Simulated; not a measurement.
# [AuF4]-: single points with varied inputs

Aim: run [AuF4]- under a spread of inputs, and see what each costs and gives.

Computed with an electronic-structure code, Gaussian basis. Level: the settings change from run to run.

## (1) The molecule

The structure was relaxed beforehand with PBE0-D4/def2-SVPD. Au takes a core potential in def2 sets; no spin-orbit term is included.

5 atoms, charge -1, spin multiplicity 1.

Atoms are counted from 1 here; the program's logs count them from 0.

Bond lengths: Au1–F2 1.933 Å, Au1–F3 1.933 Å, Au1–F4 1.933 Å, Au1–F5 1.933 Å. Angles: F2–Au1–F3 90.0°, F2–Au1–F4 180.0°, F2–Au1–F5 90.0°, F3–Au1–F4 90.0°, F3–Au1–F5 180.0°, F4–Au1–F5 90.0°.

## (2) SPW92/def2-mTZVPP

Options: charge -2, multiplicity 2.

The input, in.yaml:

```yaml
crystal:
  periodic: [false, false, false]
  atoms:
    - {symbol: Au, position_ang: [-0.000002, -0.000003, -0.000030]}
    - {symbol: F, position_ang: [1.933276, -0.027055, 0.004808]}
    - {symbol: F, position_ang: [0.027037, 1.933264, 0.008255]}
    - {symbol: F, position_ang: [-1.933280, 0.027054, -0.004792]}
    - {symbol: F, position_ang: [-0.027031, -1.933269, -0.008242]}
basis:
  gaussian: {orbitals: def2-mTZVPP}
total_charge: -2
magnetization: {spin_polarized: true, initial_magnetization: 1}
hamiltonian: {xc: {name: SPW92}}
scf: {omitted_lower_state_checks: [starts]}
```

On the command line:

```bash
$ dft run in.yaml --threads 2 --pin off --events-out ev --progress --plain --max-ram 4352MiB
```

Standard output:

```text
Functional definition: SPW92
  name "SPW92"
  cite "Dirac, Proc. Camb. Phil. Soc. 26, 376 (1930) doi:10.1017/S0305004100016108"
  cite "Slater, Phys. Rev. 81, 385 (1951) doi:10.1103/PhysRev.81.385"
  cite "Perdew & Wang, Phys. Rev. B 45, 13244 (1992) doi:10.1103/PhysRevB.45.13244"
  exchange = slater_x
  correlation = pw_c
these checks for a lower state are left out or cut short: starts
934 factors; their error is unknown
mean field evaluation 1: about -14436.6294 eV, gradient 1.0e2 eV
mean field evaluation 2: about -14379.0114 eV, gradient 1.8e2 eV
mean field evaluation 4: about -14484.4849 eV, gradient 4.3e1 eV
mean field evaluation 8: about -14489.9810 eV, gradient 3.2e-1 eV
mean field evaluation 16: about -14489.9672 eV, gradient 2.7e-5 eV
mean field -14489.96720209 eV, -532.4964730242 hartree, gradient 2.3e-5 eV, S^2 0.750799; 0 other end points of the search recorded, 0 dependent functions left out
reference -14489.96725279 eV, -532.4964748875 hartree; 29, 28 occupied and 103, 104 virtual orbitals, 934 factors
Total energy: -14489.96725279 eV, -532.4964748875 hartree
Checks for a lower state left out: starts
```

It took 1.6 s on 2 threads of Arm Neoverse V1, shared host.

⟨S²⟩ 0.751.

## (3) BLYP/ANO-RCC-VTZP

This run has D4 dispersion.

in.yaml, as its differences from that of step 2:

```diff
@@ -9,6 +9,6 @@
 basis:
-  gaussian: {orbitals: def2-mTZVPP}
-total_charge: -2
-magnetization: {spin_polarized: true, initial_magnetization: 1}
-hamiltonian: {xc: {name: SPW92}}
+  gaussian: {orbitals: ANO-RCC-VTZP}
+total_charge: -1
+hamiltonian: {xc: {name: BLYP}, dispersion: d4}
 scf: {omitted_lower_state_checks: [starts]}
+output: {forces: true}
```

Same command.

Standard output:

```text
Functional definition: BLYP
  name "BLYP"
  cite "Becke, Phys. Rev. A 38, 3098 (1988) doi:10.1103/PhysRevA.38.3098"
  cite "Lee, Yang & Parr, Phys. Rev. B 37, 785 (1988) doi:10.1103/PhysRevB.37.785"
  parameter beta = 0.0042
  parameter a = 0.04918
  parameter b = 0.132
  parameter c = 0.2533
  parameter d = 0.349
  exchange = b88_x(beta = beta)
  correlation = lyp_c(a = a, b = b, c = c, d = d)
these checks for a lower state are left out or cut short: starts
1769 factors; their error is unknown
mean field evaluation 1: about -528402.0384 eV, gradient 9.3e1 eV
mean field evaluation 2: about -528339.8944 eV, gradient 2.4e2 eV
mean field evaluation 4: about -528413.4361 eV, gradient 1.7e1 eV
mean field evaluation 8: about -528413.8022 eV, gradient 2.4e-1 eV
mean field evaluation 16: about -528413.7850 eV, gradient 4.1e-5 eV
mean field -528413.78499702 eV, -19418.8484269128 hartree, gradient 4.1e-5 eV, S^2 0.000000; 0 other end points of the search recorded, 0 dependent functions left out
the calculation of the forces begins
reference -528413.78534382 eV, -19418.8484396574 hartree; 58, 58 occupied and 146, 146 virtual orbitals, 1769 factors
Total energy: -528414.00733386 eV, -19418.8565976409 hartree
Relativity: scalar
Atom 0 at    -0.000002    -0.000003    -0.000030 Å, force     0.000038    -0.000002     0.000306 eV/Å
Atom 1 at     1.933276    -0.027055     0.004808 Å, force     0.742630    -0.010392     0.001766 eV/Å
Atom 2 at     0.027037     1.933264     0.008255 Å, force     0.010369     0.742633     0.003093 eV/Å
Atom 3 at    -1.933280     0.027054    -0.004792 Å, force    -0.742636     0.010393    -0.001922 eV/Å
Atom 4 at    -0.027031    -1.933269    -0.008242 Å, force    -0.010401    -0.742632    -0.003244 eV/Å
Dipole moment:    -0.000002     0.000000    -0.000036 e Å
Checks for a lower state left out: starts
```

Run time: 13 s. Hardware: 2 threads of Arm Neoverse V1, shared host.

Largest force 0.743 eV/Å.

## (4) B3LYP/x2c-TZVPPall

in.yaml, as its differences from that of step 3:

```diff
@@ -9,6 +9,5 @@
 basis:
-  gaussian: {orbitals: ANO-RCC-VTZP}
+  gaussian: {orbitals: x2c-TZVPPall}
 total_charge: -1
-hamiltonian: {xc: {name: BLYP}, dispersion: d4}
+hamiltonian: {xc: {name: B3LYP}}
 scf: {omitted_lower_state_checks: [starts]}
-output: {forces: true}
```

The command is unchanged.

Standard output:

```text
Functional definition: B3LYP
  name "B3LYP"
  cite "Stephens, Devlin, Chabalowski & Frisch, J. Phys. Chem. 98, 11623 (1994) doi:10.1021/j100096a001"
  cite "Becke, Phys. Rev. A 38, 3098 (1988) doi:10.1103/PhysRevA.38.3098"
  cite "Lee, Yang & Parr, Phys. Rev. B 37, 785 (1988) doi:10.1103/PhysRevB.37.785"
  cite "Vosko, Wilk & Nusair, Can. J. Phys. 58, 1200 (1980) doi:10.1139/p80-159"
  parameter a0 = 0.2
  parameter ax = 0.72
  parameter ac = 0.81
  exchange = (1 - a0 - ax)*slater_x + ax*b88_x + a0*exact_x
  correlation = (1 - ac)*vwn_rpa_c + ac*lyp_c
these checks for a lower state are left out or cut short: starts
1595 factors; their error is unknown
mean field evaluation 1: about -528382.8430 eV, gradient 8.0e1 eV
mean field evaluation 2: about -528352.1516 eV, gradient 1.8e2 eV
mean field evaluation 4: about -528391.2822 eV, gradient 7.1e0 eV
mean field evaluation 8: about -528391.9284 eV, gradient 4.7e-2 eV
mean field evaluation 16: about -528391.9284 eV, gradient 4.8e-5 eV
mean field -528391.92840066 eV, -19418.0452118115 hartree, gradient 4.8e-5 eV, S^2 0.000000; 0 other end points of the search recorded, 0 dependent functions left out
reference -528391.92865518 eV, -19418.0452211651 hartree; 58, 58 occupied and 163, 163 virtual orbitals, 1595 factors
Total energy: -528391.92865518 eV, -19418.0452211651 hartree
Relativity: scalar
Checks for a lower state left out: starts
```

Run time: 8.5 s. Hardware: 2 threads of Arm Neoverse V1, shared host; peak memory 0.72 GiB.

## (5) PBE0/def2-TZVP

This run has density fitting with def2-universal-jkfit.

in.yaml, as its differences from that of step 4:

```diff
@@ -9,5 +9,5 @@
 basis:
-  gaussian: {orbitals: x2c-TZVPPall}
+  gaussian: {orbitals: def2-TZVP, fitting: {mean_field: def2-universal-jkfit}}
 total_charge: -1
-hamiltonian: {xc: {name: B3LYP}}
+hamiltonian: {xc: {name: PBE0}}
 scf: {omitted_lower_state_checks: [starts]}
```

Launched as before.

Standard output:

```text
Functional definition: PBE0
  name "PBE0"
  cite "Adamo & Barone, J. Chem. Phys. 110, 6158 (1999) doi:10.1063/1.478522"
  cite "Perdew, Burke & Ernzerhof, Phys. Rev. Lett. 77, 3865 (1996) doi:10.1103/PhysRevLett.77.3865"
  parent pbe
  parameter a = 0.25
  parameter kappa = 0.804
  parameter beta = 0.06672455060314922
  exchange = (1 - a)*pbe_x(kappa = kappa, mu = beta*pi^2/3) + a*exact_x
  correlation = pbe_c(beta = beta)
these checks for a lower state are left out or cut short: starts
555 factors; integrals over basis functions are off by at most 1.6e0 eV
mean field evaluation 1: about -14550.6326 eV, gradient 6.2e1 eV
mean field evaluation 2: about -14533.0278 eV, gradient 1.2e2 eV
mean field evaluation 4: about -14557.2730 eV, gradient 4.1e0 eV
mean field evaluation 8: about -14557.2894 eV, gradient 3.6e-2 eV
mean field evaluation 16: about -14557.2894 eV, gradient 3.5e-5 eV
mean field -14557.28938696 eV, -534.9705176856 hartree, gradient 3.5e-5 eV, S^2 0.000000; 0 other end points of the search recorded, 0 dependent functions left out
reference -14557.28942643 eV, -534.9705191362 hartree; 28, 28 occupied and 136, 136 virtual orbitals, 555 factors
Total energy: -14557.28942643 eV, -534.9705191362 hartree
Checks for a lower state left out: starts
```

Run time: 2.3 s. Hardware: 2 threads of Arm Neoverse V1, shared host.

## (6) SVWN5/def2-SVPD

Options: the search for lower states set to off.

in.yaml, as its differences from that of step 5:

```diff
@@ -9,5 +9,5 @@
 basis:
-  gaussian: {orbitals: def2-TZVP, fitting: {mean_field: def2-universal-jkfit}}
+  gaussian: {orbitals: def2-SVPD}
 total_charge: -1
-hamiltonian: {xc: {name: PBE0}}
-scf: {omitted_lower_state_checks: [starts]}
+hamiltonian: {xc: {name: SVWN5}}
+scf: {lower_state_search: off}
```

Same command.

Standard output:

```text
Functional definition: SVWN5
  name "SVWN5"
  cite "Dirac, Proc. Camb. Phil. Soc. 26, 376 (1930) doi:10.1017/S0305004100016108"
  cite "Slater, Phys. Rev. 81, 385 (1951) doi:10.1103/PhysRev.81.385"
  cite "Vosko, Wilk & Nusair, Can. J. Phys. 58, 1200 (1980) doi:10.1139/p80-159"
  exchange = slater_x
  correlation = vwn5_c
these checks for a lower state are left out or cut short: stability, starts, cluster_reference, orbital_swaps, neighbouring_geometries, increment
1067 factors; their error is unknown
mean field evaluation 1: about -14472.6193 eV, gradient 7.0e1 eV
mean field evaluation 2: about -14433.8756 eV, gradient 1.6e2 eV
mean field evaluation 4: about -14482.4106 eV, gradient 7.9e0 eV
mean field evaluation 8: about -14482.4661 eV, gradient 3.1e-2 eV
mean field evaluation 16: about -14482.4661 eV, gradient 7.2e-6 eV
mean field -14482.46606339 eV, -532.2208112616 hartree, gradient 7.2e-6 eV, S^2 0.000000; 0 other end points of the search recorded, 0 dependent functions left out
reference -14482.46610509 eV, -532.2208127940 hartree; 28, 28 occupied and 99, 99 virtual orbitals, 1067 factors
Total energy: -14482.46610509 eV, -532.2208127940 hartree
Checks for a lower state left out: stability, starts, cluster_reference, orbital_swaps, neighbouring_geometries, increment
```

Wall time 0.7 s (2 threads of Arm Neoverse V1, shared host).

## (7) rPW86-PBE/x2c-TZVPPall

This run has charge -2, multiplicity 2, finite nuclei, a point charge of 2.00 e beside it, D4 dispersion, the search for lower states set to light.

in.yaml, as its differences from that of step 6:

```diff
@@ -9,5 +9,7 @@
 basis:
-  gaussian: {orbitals: def2-SVPD}
-total_charge: -1
-hamiltonian: {xc: {name: SVWN5}}
-scf: {lower_state_search: off}
+  gaussian: {orbitals: x2c-TZVPPall, nuclear_model: gaussian, point_charges: [{charge: 2.00, position_ang: [4.866, -0.638, 0.399]}]}
+total_charge: -2
+magnetization: {spin_polarized: true, initial_magnetization: 1}
+hamiltonian: {xc: {name: rPW86-PBE}, dispersion: d4}
+scf: {lower_state_search: light}
+output: {forces: true}
```

The command is unchanged.

Standard output:

```text
Functional definition: rPW86-PBE
  name "rPW86-PBE"
  cite "Murray, Lee & Langreth, J. Chem. Theory Comput. 5, 2754 (2009) doi:10.1021/ct900365q"
  cite "Perdew, Burke & Ernzerhof, Phys. Rev. Lett. 77, 3865 (1996) doi:10.1103/PhysRevLett.77.3865"
  parent pbe
  exchange = rpw86_x
  correlation = pbe_c
1447 factors; their error is unknown
mean field evaluation 1: about -528305.4943 eV, gradient 1.6e2 eV
mean field evaluation 2: about -527826.6757 eV, gradient 4.1e2 eV
mean field evaluation 4: about -528330.7593 eV, gradient 1.5e2 eV
mean field evaluation 8: about -528416.3126 eV, gradient 8.2e0 eV
mean field evaluation 16: about -528416.5173 eV, gradient 2.2e-2 eV
mean field -528416.51726111 eV, -19418.9488357660 hartree, gradient 2.2e-5 eV, S^2 0.751218; 1 other end points of the search recorded, 0 dependent functions left out
the calculation of the forces begins
reference -528416.51738489 eV, -19418.9488403148 hartree; 59, 58 occupied and 162, 163 virtual orbitals, 1447 factors
Total energy: -528416.64917822 eV, -19418.9536836304 hartree
Relativity: scalar
Atom 0 at    -0.000002    -0.000003    -0.000030 Å, force    -0.160936    -0.060517     0.181188 eV/Å
Atom 1 at     1.933276    -0.027055     0.004808 Å, force     6.625730    -0.496775     0.257954 eV/Å
Atom 2 at     0.027037     1.933264     0.008255 Å, force     0.204257     2.074287     0.019199 eV/Å
Atom 3 at    -1.933280     0.027054    -0.004792 Å, force    -2.722504     0.042621    -0.019845 eV/Å
Atom 4 at    -0.027031    -1.933269    -0.008242 Å, force     0.235328    -2.233967     0.005676 eV/Å
Dipole moment:    -1.405232     0.162017    -0.119405 e Å
```

Wall time 26 s (2 threads of Arm Neoverse V1, shared host).

Largest force 6.649 eV/Å, ⟨S²⟩ 0.751.

## (8) revPBE/x2c-TZVPPall

Options: charge -2, multiplicity 2.

The input, in.yaml:

```yaml
crystal:
  periodic: [false, false, false]
  atoms:
    - {symbol: Au, position_ang: [-0.000002, -0.000003, -0.000030]}
    - {symbol: F, position_ang: [1.933276, -0.027055, 0.004808]}
    - {symbol: F, position_ang: [0.027037, 1.933264, 0.008255]}
    - {symbol: F, position_ang: [-1.933280, 0.027054, -0.004792]}
    - {symbol: F, position_ang: [-0.027031, -1.933269, -0.008242]}
basis:
  gaussian: {orbitals: x2c-TZVPPall}
total_charge: -2
magnetization: {spin_polarized: true, initial_magnetization: 1}
hamiltonian: {xc: {name: revPBE}}
scf: {omitted_lower_state_checks: [starts]}
```

The command is unchanged.

Standard output:

```text
Functional definition: revPBE
  name "revPBE"
  cite "Zhang & Yang, Phys. Rev. Lett. 80, 890 (1998) doi:10.1103/PhysRevLett.80.890"
  cite "Perdew, Burke & Ernzerhof, Phys. Rev. Lett. 77, 3865 (1996) doi:10.1103/PhysRevLett.77.3865"
  parameter kappa = 1.245
  parameter beta = 0.06672455060314922
  exchange = pbe_x(kappa = kappa, mu = beta*pi^2/3)
  correlation = pbe_c(beta = beta)
these checks for a lower state are left out or cut short: starts
1447 factors; their error is unknown
mean field evaluation 1: about -528330.1716 eV, gradient 1.2e2 eV
mean field evaluation 2: about -528237.3466 eV, gradient 2.7e2 eV
mean field evaluation 4: about -528384.7562 eV, gradient 4.3e1 eV
mean field evaluation 8: about -528389.9076 eV, gradient 4.8e-1 eV
mean field evaluation 16: about -528389.8973 eV, gradient 1.5e-3 eV
mean field -528389.89733512 eV, -19417.9705715297 hartree, gradient 1.9e-5 eV, S^2 0.751155; 0 other end points of the search recorded, 0 dependent functions left out
reference -528389.89739813 eV, -19417.9705738451 hartree; 59, 58 occupied and 162, 163 virtual orbitals, 1447 factors
Total energy: -528389.89739813 eV, -19417.9705738451 hartree
Relativity: scalar
Checks for a lower state left out: starts
```

Run time: 9 s. Hardware: 2 threads of Arm Neoverse V1, shared host.

⟨S²⟩ 0.751.

## (9) CAM-B3LYP/def2-TZVP

Options: atoms shaken by 0.08 Å.

The input, in.yaml:

```yaml
crystal:
  periodic: [false, false, false]
  atoms:
    - {symbol: Au, position_ang: [0.107577, -0.116192, -0.058450]}
    - {symbol: F, position_ang: [2.021311, 0.000023, 0.015193]}
    - {symbol: F, position_ang: [0.057634, 1.921498, 0.145407]}
    - {symbol: F, position_ang: [-1.972226, 0.069277, 0.064861]}
    - {symbol: F, position_ang: [-0.122202, -1.922149, 0.111431]}
basis:
  gaussian: {orbitals: def2-TZVP}
total_charge: -1
hamiltonian: {xc: {name: CAM-B3LYP}}
scf: {omitted_lower_state_checks: [starts]}
```

Launched as before.

Standard output:

```text
Functional definition: CAM-B3LYP
  name "CAM-B3LYP"
  cite "Yanai, Tew & Handy, Chem. Phys. Lett. 393, 51 (2004) doi:10.1016/j.cplett.2004.06.011"
  cite "Iikura, Tsuneda, Yanai & Hirao, J. Chem. Phys. 115, 3540 (2001) doi:10.1063/1.1383587"
  cite "Becke, Phys. Rev. A 38, 3098 (1988) doi:10.1103/PhysRevA.38.3098"
  cite "Lee, Yang & Parr, Phys. Rev. B 37, 785 (1988) doi:10.1103/PhysRevB.37.785"
  cite "Vosko, Wilk & Nusair, Can. J. Phys. 58, 1200 (1980) doi:10.1139/p80-159"
  parameter alpha = 0.19
  parameter beta = 0.46
  parameter omega = 0.33/bohr
  parameter ac = 0.81
  # Exact exchange under (alpha + beta erf(omega r))/r, Becke's under what is left of 1/r.
  exchange = (1 - alpha - beta)*b88_x + beta*b88_x_sr(omega) + alpha*exact_x + beta*exact_x_lr(omega)
  correlation = (1 - ac)*vwn5_c + ac*lyp_c
these checks for a lower state are left out or cut short: starts
1003 factors; their error is unknown
191 factors; integrals over basis functions are off by at most 1.6e-5 eV
mean field evaluation 1: about -14556.9770 eV, gradient 6.2e1 eV
mean field evaluation 2: about -14543.9457 eV, gradient 1.1e2 eV
mean field evaluation 4: about -14563.5693 eV, gradient 7.4e0 eV
mean field evaluation 8: about -14563.6435 eV, gradient 1.6e-1 eV
mean field evaluation 16: about -14563.7020 eV, gradient 4.8e-4 eV
mean field -14563.70195706 eV, -535.2061752903 hartree, gradient 4.5e-5 eV, S^2 0.000000; 0 other end points of the search recorded, 0 dependent functions left out
reference -14563.70208147 eV, -535.2061798623 hartree; 28, 28 occupied and 136, 136 virtual orbitals, 1003 factors
Total energy: -14563.70208147 eV, -535.2061798623 hartree
Checks for a lower state left out: starts
```

Wall time 3.1 s (2 threads of Arm Neoverse V1, shared host).

## (10) B2PLYP/def2-SVP

This run has unrestricted orbitals, atoms shaken by 0.03 Å.

The input, in.yaml:

```yaml
crystal:
  periodic: [false, false, false]
  atoms:
    - {symbol: Au, position_ang: [0.001316, 0.004048, 0.040460]}
    - {symbol: F, position_ang: [1.908034, -0.046336, -0.026165]}
    - {symbol: F, position_ang: [0.000721, 1.978007, 0.013478]}
    - {symbol: F, position_ang: [-2.018351, 0.056290, -0.007351]}
    - {symbol: F, position_ang: [0.018722, -1.927775, -0.034004]}
basis:
  gaussian: {orbitals: def2-SVP}
total_charge: -1
magnetization: {spin_polarized: true, initial_magnetization: 0}
hamiltonian: {xc: {name: B2PLYP}}
scf: {omitted_lower_state_checks: [starts]}
output: {forces: true}
```

The command is unchanged.

Standard output:

```text
Functional definition: B2PLYP
  name "B2PLYP"
  cite "Grimme, J. Chem. Phys. 124, 034108 (2006) doi:10.1063/1.2148954"
  cite "Becke, Phys. Rev. A 38, 3098 (1988) doi:10.1103/PhysRevA.38.3098"
  cite "Lee, Yang & Parr, Phys. Rev. B 37, 785 (1988) doi:10.1103/PhysRevB.37.785"
  parameter a = 0.53
  parameter c = 0.27
  exchange = (1 - a)*b88_x + a*exact_x
  correlation = (1 - c)*lyp_c + c*(mp2_os + mp2_ss)
these checks for a lower state are left out or cut short: starts
831 factors; integrals over basis functions are off by at most 6.1e-4 eV
mean field evaluation 1: about -14523.5008 eV, gradient 3.8e1 eV
mean field evaluation 2: about -14523.7469 eV, gradient 3.8e1 eV
mean field evaluation 4: about -14529.0931 eV, gradient 4.0e0 eV
mean field evaluation 8: about -14529.1440 eV, gradient 7.4e-1 eV
mean field evaluation 16: about -14529.1458 eV, gradient 2.5e-4 eV
mean field -14529.14583443 eV, -533.9362612065 hartree, gradient 4.0e-6 eV, S^2 0.000000; 0 other end points of the search recorded, 0 dependent functions left out
4 core orbitals not correlated: weight in the atoms' cores, before any rotation towards them, 1.000 or more for the frozen orbitals, at most 0.000 for the correlated occupied ones
reference -14529.14598747 eV, -533.9362668308 hartree; 24, 24 occupied and 60, 60 virtual orbitals, 831 factors
second order -37.81528203 eV of doubles, -0.00000000 eV of singles
the calculation of the forces begins
Total energy: -14539.35611362 eV, -534.3114820461 hartree
Atom 0 at     0.001316     0.004048     0.040460 Å, force    -2.137388     0.880530    -0.554847 eV/Å
Atom 1 at     1.908034    -0.046336    -0.026165 Å, force     0.565604     0.080269     0.120731 eV/Å
Atom 2 at     0.000721     1.978007     0.013478 Å, force     0.083772    -0.858015     0.136202 eV/Å
Atom 3 at    -2.018351     0.056290    -0.007351 Å, force     1.589087    -0.129288     0.168721 eV/Å
Atom 4 at     0.018722    -1.927775    -0.034004 Å, force    -0.101075     0.026505     0.129193 eV/Å
Dipole moment:     0.103921    -0.041879     0.054658 e Å
Checks for a lower state left out: starts
```

Wall time 10 s (2 threads of Arm Neoverse V1, shared host).

Largest force 2.377 eV/Å, ⟨S²⟩ 0.000.

(Continued in part 2 of 2.)
